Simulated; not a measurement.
# La3In (antiAuCu3): from the first guess to the electronic structure, part 2 of 2

What volume does La3In (antiAuCu3) take, and is it a metal or an insulator at this level? The pressure is brought towards zero step by step, and the electronic structure follows.

DFT r²SCAN, scalar-relativistic, plane waves, PAW (the target; the first runs use scalar-relativistic PBE). The steps go on from the part before.

**9. A single point with the electronic structure**

File input.yaml:

```yaml
crystal:
  lattice:
    - [5.0735160223, 0.0, 0.0]
    - [0.0, 5.0735160223, 0.0]
    - [0.0, 0.0, 5.0735160223]
  atoms:
    - { symbol: La, position: [0.0, 0.5, 0.5] }
    - { symbol: La, position: [0.5, 0.5, 0.0] }
    - { symbol: La, position: [0.5, 0.0, 0.5] }
    - { symbol: In, position: [0.0, 0.0, 0.0] }
basis:
  ecutwfc: 500
  ecutrho_ratio: 4
kpoints:
  mp_grid: { grid: [8, 8, 8] }
  band_path:
    path:
      - [[0.0, 0.0, 0.0], [0.0, 0.5, 0.0], [0.5, 0.5, 0.0], [0.0, 0.0, 0.0], [0.5, 0.5, 0.5], [0.0, 0.5, 0.0]]
      - [[0.5, 0.5, 0.5], [0.5, 0.5, 0.0]]
    npoints: 14
hamiltonian:
  xc: r2scan
scf:
  occupations: { method: gaussian, width: 0.05 }
  n_extra_bands: 23
output:
  forces: true
  stress: true
  eigenvalues: true
  populations: true
  hubbard: { sites: [{ species: La, l: f }] }
  dos: { projected: true, de: 0.02, nscf_kmesh: { grid: [12, 12, 12] } }
  bader: true
  write_density: true
  write_potential: true
  elf: true
  volumetric_format: npy
```

The run is started by

```sh
dft run input.yaml --threads 4 --pin off --max-ram 7168MiB --backend cpu --events-out ev --progress --plain --runs-dir out
```

Log:

```text
Warning: RAYON_NUM_THREADS=4 ignored (pool sized by the plan → 4); use --threads N
La: projections on atomic orbitals take those of the free atom [Kr 4d10] 4f0 5s2 5p6 5d1 6s2, of charge +0.00 (hamiltonian.pseudopotentials.projection_atoms); the dataset's partial waves leave at most 1.9e-5 of an orbital's norm unspanned inside its sphere
scf.n_extra_bands = 23 over 23 filled bands (N_el = 46.0): the run solves 46 bands
Engine: dft, aarch64-unknown-linux-gnu
Pseudopotentials: kind: paw
Pseudopotential: La, paw, valence charge 11, recommended cutoff 500 eV (meta_gga), La.paw
Pseudopotential: In, paw, valence charge 13, recommended cutoff 500 eV (meta_gga), In.paw
Functional definition: r2SCAN
  parameter k0 = 0.174
  parameter k1 = 0.065
  parameter a1 = 4.9479
  exchange = r2scan_x(k0 = k0, k1 = k1, a1 = a1)
  correlation = r2scan_c
Crystal: 4 atoms, lattice volume = 130.595 Å³
Basis set: ecut = 500 eV, 3287 PW (Γ), exchange–correlation on 160×160×160 points (64 copies of the dense FFT grid, shifted against one another)
Bands: 46, of which v1, the nominal top of the filled ones, is band 23 counted from 1 (22 counted from 0)
Symmetry: 48 space group operations
Space group: Pm-3m (ITA 221), of the structure as read, at distance tolerance 5.1e-5 Å
k-points: 35 of 512
Non-local potential: La, projectors of the file, l = 0: 3, l = 1: 2, l = 2: 2, l = 3: 3
Non-local potential: In, projectors of the file, l = 0: 2, l = 1: 2, l = 2: 2, l = 3: 2
PAW form: soft (Blöchl's): semilocal exchange-correlation on the pseudo side does not see the compensation charge
PAW frozen core: La, regenerated for the run's functional (the file was generated under x = pbe(κ = 0.804, μ = 0.2195149727645171), c = pbe(β = 0.06672455060314922))
PAW frozen core: In, regenerated for the run's functional (the file was generated under x = pbe(κ = 0.804, μ = 0.2195149727645171), c = pbe(β = 0.06672455060314922))
PAW one-centre angular grid: La, 974 points (default); XC on 160 Gauss nodes
PAW one-centre angular grid: In, 590 points (default); XC on 289 of its mesh's 2783 points in the sphere
Initial density: superposition of atomic densities (neutral atoms: chi_scale 0, normalization atom), corrected by the library's trained network
Initial wavefunctions: pseudopotential atomic-orbital guess
Functional: x = r2scan, c = r2scan; τ floored in thin density (d = 2e-4 eV/Å³)
SCF iter   1: F=—  HF=-24407.199112 eV  |F-HF|=—  |Δ(HF+E_count)|=         —  Δρ=8.99e-3  dr2=1.47e-1  dr2_τ=1.48e-2  ethr=1.77e-3  ⟨swp⟩=5.5  Hψ=6443  notcnv=0  defer=57
preconditioner: auto → Kerker (q_TF=auto, 2.293 Å⁻¹)  [metal: Δε(μ)=0.005 eV  Ē_g=14.179 eV  σ=0.050 eV  W_gap=0.06  n_scr=26 (ndim 8)  ℏωp=20.6 eV  f_vac=0.000  D(μ)=6.80/eV (n_scr^D=80)]
SCF iter   2: F=—  HF=-24407.396911 eV  |F-HF|=—  |Δ(HF+E_count)|=   1.98e-1  Δρ=5.07e-3  dr2=6.47e-2  dr2_τ=9.49e-4  ethr=3.19e-4  ⟨swp⟩=2.9  Hψ=2953  notcnv=0  defer=600
SCF iter   3: F=—  HF=-24407.386842 eV  |F-HF|=—  |Δ(HF+E_count)|=   1.01e-2  Δρ=1.17e-3  dr2=3.65e-3  dr2_τ=2.32e-4  ethr=1.41e-4  ⟨swp⟩=3.4  Hψ=2161  notcnv=0  defer=600
SCF iter   4: F=—  HF=-24407.387757 eV  |F-HF|=—  |Δ(HF+E_count)|=   9.16e-4  Δρ=6.35e-4  dr2=1.11e-3  dr2_τ=9.29e-6  ethr=7.94e-6  ⟨swp⟩=2.5  Hψ=1637  notcnv=0  defer=600
SCF iter   5: F=—  HF=-24407.388079 eV  |F-HF|=—  |Δ(HF+E_count)|=   3.22e-4  Δρ=1.73e-4  dr2=1.10e-4  dr2_τ=6.16e-7  ethr=2.41e-6  ⟨swp⟩=2.6  Hψ=1590  notcnv=0  defer=600
SCF iter   6: F=—  HF=-24407.388091 eV  |F-HF|=—  |Δ(HF+E_count)|=   1.14e-5  Δρ=5.08e-5  dr2=7.40e-6  dr2_τ=4.89e-8  ethr=2.39e-7  ⟨swp⟩=2.1  Hψ=1339  notcnv=0  defer=600
SCF iter   7: F=—  HF=-24407.388092 eV  |F-HF|=—  |Δ(HF+E_count)|=   1.48e-6  Δρ=2.01e-5  dr2=1.24e-6  dr2_τ=5.08e-9  ethr=1.61e-8  ⟨swp⟩=2.0  Hψ=2193  notcnv=0  defer=600
SCF iter   8: F=-24407.388092 eV  HF=-24407.388092 eV  |F-HF|=8.44e-10  |Δ(HF+E_count)|=   5.59e-8  Δρ=2.53e-6  dr2=1.27e-8  dr2_τ=1.94e-10  ethr=2.17e-10  ⟨swp⟩=14.1  Hψ=13137  notcnv=0
SCF 1 converged in 8 iterations: F = -24407.388092 eV  dr2 = 1.27e-8
NSCF: frozen V_eff on 86 k-points
NSCF: frozen V_eff on 84 k-points
SCF converged after 8 iterations
Free energy (F): -24407.388092 eV
Harris-Foulkes:  -24407.388092 eV  (|F-HF|=8.44e-10)
Internal energy: -24407.380098 eV  (E = F + TS)
E sigma→0 (E₀):  -24407.384095 eV
Entropy (-TS):   -0.007994 eV (-1.999 meV/atom)
Fermi energy:    11.522649 eV
--- Per-component energies (eV) ---
  E_band       = -146.799929
  E_kinetic    = 822.855662
  E_local      = -2104.707008  (includes V_loc(G=0)·N_el)
  E_nonlocal   = 645.098633
  E_hartree    = 772.182352
  E_xc         = -598.502977
  E_vxc        = -590.258369  (∫ρ·V_xc dr)
  E_paw        = -20494.006598  (= ΣΔE_a)
  E_vpaw       = -496.722885  (= ΣTr[D̂ρ^β])
  E_aug_tail   = 0.000008  (compensation charges beyond the density's cutoff)
  E_vtau       = 32.568901  (kinetic-family band-sum trace: ∫τ·v_τ [+ j·A + Jᵃ·Aᵃ] dr)
  E_ewald      = -3451.471253
  E_core_change = 1.171083  (= ΣΔE_core)
  E_smearing   = -0.007994  (= −TS)
  E_closure    = -0.000000  (closes the sum)
  Σ components = -24407.388092   (vs F -24407.388092, Δ=0.00e0)
--- Forces (eV/Å), atoms counted from 1 ---
  atom   1  La     0.00000000    -0.00000000    -0.00000000
  atom   2  La     0.00000000    -0.00000000     0.00000000
  atom   3  La     0.00000000    -0.00000000     0.00000000
  atom   4  In     0.00000000     0.00000000     0.00000000
  max |Σ_I F_I| component: 3.33e-29 eV/Å
--- Stress (GPa, compression-positive) ---
        0.000020       0.000000       0.000000
        0.000000       0.000020       0.000000
        0.000000       0.000000       0.000020
  P = ⅓ Tr σ = 0.0000 GPa (0.000 kbar)
--- Band table (eV; the first three rows and the last of 35) ---
  k-point 0: bands = ["-22.5665", "-22.2248", "-22.2248", "-6.4199", "-6.4199", "-6.4199", "-5.5259", "-5.5259", "-5.5259", "-5.0941", "-5.0941", "-5.0941", "-2.7178", "-2.7178", "-2.7178", "-2.7080", "-2.7080", "5.3620", "8.6543", "10.6173", "10.6173", "10.6173", "10.6636", "10.6636", "12.3391", "12.3391", "12.3391", "13.1757", "13.5996", "13.5996", "13.5996", "13.6848", "13.6848", "13.6848", "13.8768", "13.8768", "13.8768", "14.0336", "14.0336", "14.0336", "14.1016", "14.1016", "14.1698", "14.1698", "14.1698", "14.7023"]
  k-point 1: bands = ["-22.5553", "-22.2366", "-22.2246", "-6.3939", "-6.3939", "-6.3810", "-5.5399", "-5.5399", "-5.5356", "-5.1593", "-5.1163", "-5.1163", "-2.7177", "-2.7124", "-2.7124", "-2.7062", "-2.7036", "5.4844", "8.8106", "10.4817", "10.6569", "10.6569", "10.6576", "10.8188", "12.2746", "12.2890", "12.2890", "13.1114", "13.5408", "13.6031", "13.6031", "13.6796", "13.6796", "13.6800", "13.8613", "13.8664", "13.8664", "14.0299", "14.0327", "14.0327", "14.0911", "14.1012", "14.1226", "14.1226", "14.1632", "14.4327"]
  k-point 2: bands = ["-22.5239", "-22.2692", "-22.2241", "-6.3232", "-6.3232", "-6.2662", "-5.5836", "-5.5836", "-5.5587", "-5.3364", "-5.1678", "-5.1678", "-2.7175", "-2.7017", "-2.6993", "-2.6993", "-2.6932", "5.8178", "9.2352", "9.9263", "10.7059", "10.7059", "10.7650", "11.2534", "12.3083", "12.3083", "12.3650", "12.9373", "13.3469", "13.5836", "13.5836", "13.6492", "13.6796", "13.6796", "13.8003", "13.8435", "13.8435", "14.0120", "14.0272", "14.0272", "14.0437", "14.0437", "14.0678", "14.1004", "14.1662", "14.3880"]
  k-point 34: bands = ["-22.3361", "-22.3361", "-22.3361", "-6.9367", "-6.2928", "-6.2928", "-6.2928", "-5.1433", "-5.1433", "-5.0830", "-5.0830", "-5.0830", "-2.7159", "-2.7159", "-2.7159", "-2.6916", "-2.6916", "5.8626", "10.4187", "10.4187", "10.4187", "11.6835", "11.6835", "11.6835", "12.9129", "13.0773", "13.0773", "13.0773", "13.2769", "13.2769", "13.2769", "13.5894", "13.5894", "13.7348", "13.7348", "13.7348", "14.0192", "14.0192", "14.0192", "14.1509", "14.1509", "14.1977", "14.1977", "14.1977", "14.2103", "14.2103"]
--- Löwdin populations: 4 sites ---
  site symbol       q [e]
     0     La     10.8227
     1     La     10.8227
     2     La     10.8227
     3     In     13.4822
  spilling = 0.001079 (of n_electrons = 46.000000)
--- Bader charges: 4 sites ---
  site symbol  charge [e]  shift [e]
     0     La      0.5759     0.0000
     1     La      0.5759     0.0000
     2     La      0.5759     0.0000
     3     In     -1.7276     0.0000
  estimated error of the sums over rays = 2.6e-4 e
--- Occupation matrices: 3 shells (Löwdin-built; ε = 2.00e-2, provisional) ---
  La0 f_4F: site group D4h (4/mmm)
  La0 f_4F -      Tr n = 0.0644  λ = 0.004 0.006 0.006 0.009 0.009 0.013 0.017  [7× z3 0.14 (T1u 0.43) Eu(0.57)]
  La1 f_4F: site group D4h (4/mmm)
  La1 f_4F -      Tr n = 0.0644  λ = 0.004 0.006 0.006 0.009 0.009 0.013 0.017  [7× z3 0.14 (T1u 0.43) Eu(0.57)]
  La2 f_4F: site group D4h (4/mmm)
  La2 f_4F -      Tr n = 0.0644  λ = 0.004 0.006 0.006 0.009 0.009 0.013 0.017  [7× z3 0.14 (T1u 0.43) Eu(0.57)]
  Tr n, λ and their labels are of the run-group-symmetrised matrices; stabiliser: 96 of 96 elements of G0×{1,Θ} (closed), max defect 6.2e-17 at τ = 4.2e-3
```

Run time: 22 s. Hardware: 4 threads of Arm Neoverse V2, shared host; peak memory 0.89 GiB.

This gives: volume 32.649 Å³/atom, pressure 0.00 GPa, a metal on this mesh.

From the band file, the three levels under and over the Fermi level at the path's corners (eV, zero at the Fermi level):

| point | filled | empty |
| --- | --- | --- |
| Γ | -0.91 -0.86 -0.86 | 0.82 0.82 0.82 |
| X | -0.86 -0.86 -0.57 | 0.67 1.12 1.25 |
| M | -1.58 -1.47 -1.47 | 0.01 0.01 0.15 |
| R | -1.10 -1.10 -1.10 | 0.16 0.16 0.16 |

Bands that cross the Fermi level on the path (counted from 0), with the number of crossings: 21: 6, 22: 8, 23: 7.

States per cell in windows of 1 eV (zero at the Fermi level), total and by projection:

```
from  to  total  La 4f  La 5d  In 5s
  -7  -6   0.01   0.00   0.00   0.00
  -6  -5   1.53   0.01   0.38   0.81
  -5  -4   0.46   0.01   0.11   0.29
  -4  -3   0.00   0.00   0.00   0.00
  -3  -2   0.78   0.01   0.37   0.01
  -2  -1   4.13   0.09   2.22   0.03
  -1   0   4.66   0.22   3.31   0.02
   0   1   5.06   0.78   3.55   0.01
   1   2   8.24   4.62   2.98   0.03
```

Density in a lattice plane of the grid's cell (edges 5.07 and 5.07 Å, at 0.000 of the third edge), which holds La and In.

Ten even steps from '0' (0.07 e/Å³) to '9' (13.05 e/Å³):
```
763100000000000000000136
331000000000000000000013
110000000000000000000001
000000000000000000000000
000000000000000000000000
000000000000000000000000
000000000000100000000000
000000000011111000000000
000000000111111100000000
000000000110001100000000
000000000111111100000000
000000000011111000000000
000000000000100000000000
000000000000000000000000
000000000000000000000000
000000000000000000000000
110000000000000000000001
331000000000000000000013
763100000000000000000136
984200000000000000000248
```
Columns run along the first of these edges and rows up along the second, over one cell in 24 and 20 even steps from the bottom left corner. Atoms in the plane (fractional): La at (0.50, 0.50), In at (0.00, 0.00).

ELF in the same plane.

Values, 12 rows by 12 columns:
```
0.03 0.13 0.26 0.36 0.50 0.40 0.32 0.40 0.50 0.36 0.26 0.13
0.25 0.26 0.28 0.41 0.29 0.14 0.10 0.14 0.29 0.41 0.28 0.26
0.32 0.36 0.41 0.26 0.15 0.28 0.37 0.28 0.15 0.26 0.41 0.36
0.53 0.50 0.29 0.15 0.49 0.78 0.82 0.78 0.49 0.15 0.29 0.50
0.51 0.40 0.14 0.28 0.78 0.72 0.39 0.72 0.78 0.28 0.14 0.40
0.46 0.32 0.10 0.37 0.82 0.39 0.03 0.39 0.82 0.37 0.10 0.32
0.51 0.40 0.14 0.28 0.78 0.72 0.39 0.72 0.78 0.28 0.14 0.40
0.53 0.50 0.29 0.15 0.49 0.78 0.82 0.78 0.49 0.15 0.29 0.50
0.32 0.36 0.41 0.26 0.15 0.28 0.37 0.28 0.15 0.26 0.41 0.36
0.25 0.26 0.28 0.41 0.29 0.14 0.10 0.14 0.29 0.41 0.28 0.26
0.03 0.13 0.26 0.36 0.50 0.40 0.32 0.40 0.50 0.36 0.26 0.13
0.00 0.03 0.25 0.32 0.53 0.51 0.46 0.51 0.53 0.32 0.25 0.03
```
Columns run along the first of these edges and rows up along the second, over one cell in 12 and 12 even steps from the bottom left corner. Atoms in the plane (fractional): La at (0.50, 0.50), In at (0.00, 0.00).

Both are smooth fields of the valence electrons: close to the nuclei they are not physical.

Maxima of ELF outside the ion cores: 0.69 between the atoms, 2.5 Å from La; 0.52 beside In, off the lines to its neighbours, 1.7 Å from In.

**10. Results**

This closing draws on all 2 parts. Changes of volume or cell count from the first structure of part 1.

| quantity | value |
| --- | --- |
| space group | Pm-3m (No. 221) |
| conventional cell | a = 5.074 Å, b = 5.074 Å, c = 5.074 Å, α = 90.00°, β = 90.00°, γ = 90.00° |
| volume | 32.649 Å³/atom |
| pressure | 0.00 GPa |
| gap | none (metal) |
| states at the Fermi level | about 4.4 (mean within 0.5 eV; 8.9 at the level itself) per eV per cell |
| Bader charges | La +0.58; In -1.73 e |
| highest ELF outside the cores | 0.69, about 2.5 Å from La |

Over the 6 runs shown the cell moved from 33.21 to 32.65 Å³/atom, a change of -1.7 %, where the pressure is zero within 0.01 GPa. There is no gap at this level of theory; the largest share of the states at the Fermi level is La 5d (76 % of the projected weight). La gives up the most charge, +0.58 e by Bader's partition. Measured lattice constant a of La3In: 5.0785 Å (powder; “Interstitial anionic electrons involved superconductivity and T-linear resistivity behavior in electride La3In”, 2024, arxiv:2410.10443). This calculation gives 5.074 Å (-0.1 %). The calculation is for 0 K without zero-point motion.
